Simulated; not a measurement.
# Li3PrSb2: from a guess to a relaxed structure, part 4 of 4

Where does this trial cell of Li3PrSb2 go when cell and atoms are let free?

DFT PBE, scalar-relativistic, plane waves, PAW; 4f electrons in the core of a trivalent norm-conserving potential. Earlier steps stand in the parts before.

### Step 5. A further run, with the input changed

Input file input.yaml:

```yaml
crystal:
  lattice:
    - [3.6107636742, 0.0, 0.0]
    - [0.0, 3.6107636742, 0.0]
    - [0.0, 0.0, 10.7881555237]
  atoms:
    - { symbol: Li, position: [0.0, 0.0, 0.794257498] }
    - { symbol: Li, position: [0.0, 0.0, 0.205742502] }
    - { symbol: Li, position: [0.0, 0.0, 0.5] }
    - { symbol: Pr, position: [0.5, 0.5, 0.0] }
    - { symbol: Sb, position: [0.5, 0.5, 0.315815461] }
    - { symbol: Sb, position: [0.5, 0.5, 0.684184539] }
  symmetry: { detect: false }
kpoints:
  mp_grid: { grid: [10, 10, 4] }
hamiltonian:
  xc: pbe
  pseudopotentials:
    kind: paw
    paw: { Pr: "pseudopotentials/pbe/nc/lanthanide_3plus/Pr.nc.paw" }
  hubbard: { sites: [{ species: Pr, l: f, u_eff: 8.0 }], double_counting: fll }
  dispersion: d3bj
scf:
  occupations: { method: gaussian, width: 0.1 }
output:
  forces: true
  eigenvalues: true
  stress: true
```

Run with:

```
$ dft run input.yaml --threads 1 --pin off --max-ram 2560MiB --backend cpu --events-out ev --progress --plain --runs-dir out
```

The program printed:

```text
Error: inconsistent input (hamiltonian.hubbard.sites[].l, hamiltonian.hubbard.sites[].shell): hamiltonian.hubbard: the Pr pseudopotential carries no l=3 pseudo-atomic shell — pick an l its table provides
```

It took 0.08 s on 1 thread of Arm Neoverse V2, shared host; peak memory 0.077 GiB.

### Step 6. Why it ended so

The run ended at the input check. The line that matters: «inconsistent input (hamiltonian.hubbard.sites[].l, hamiltonian.hubbard.sites[].shell): hamiltonian.hubbard: the Pr pseudopotential carries no l=3 pseudo-atomic shell — pick an l its table provides»

Look at the input: hamiltonian.hubbard.sites is [{species: Pr, l: f, u_eff: 8.0}]. U was placed on a shell that is absent, full or empty, where it has nothing to correct.

The cure: delete hamiltonian.hubbard.sites.

### Step 7. Outcome

What follows sums up all 4 parts. Changes of volume or cell count from the first structure of part 1.

```
                              quantity                                                                       value
symmetry at the end (tolerance 0.05 Å)                                                space group P4/mmm (No. 123)
                     conventional cell  a = 3.611 Å, b = 3.611 Å, c = 10.788 Å, α = 90.00°, β = 90.00°, γ = 90.00°
                                volume                                                               23.44 Å³/atom
              energy over the elements                                                               -0.31 eV/atom
                       gap on the mesh                                                                none (metal)
```

**Reading.** The space group P4/mmm (No. 123) is kept, and the volume per atom grows by 19.1 % from the first guess. A negative formation energy is needed for stability but isn't enough; other structures and compounds were not set against it here. No finished test with a distortion of lower symmetry is shown, so the end may be a saddle point. Spin-orbit coupling is left out for Pr, Sb. The lanthanide's 4f electrons sit in the core of its potential, so it is trivalent by construction and shows no f bands or moments.
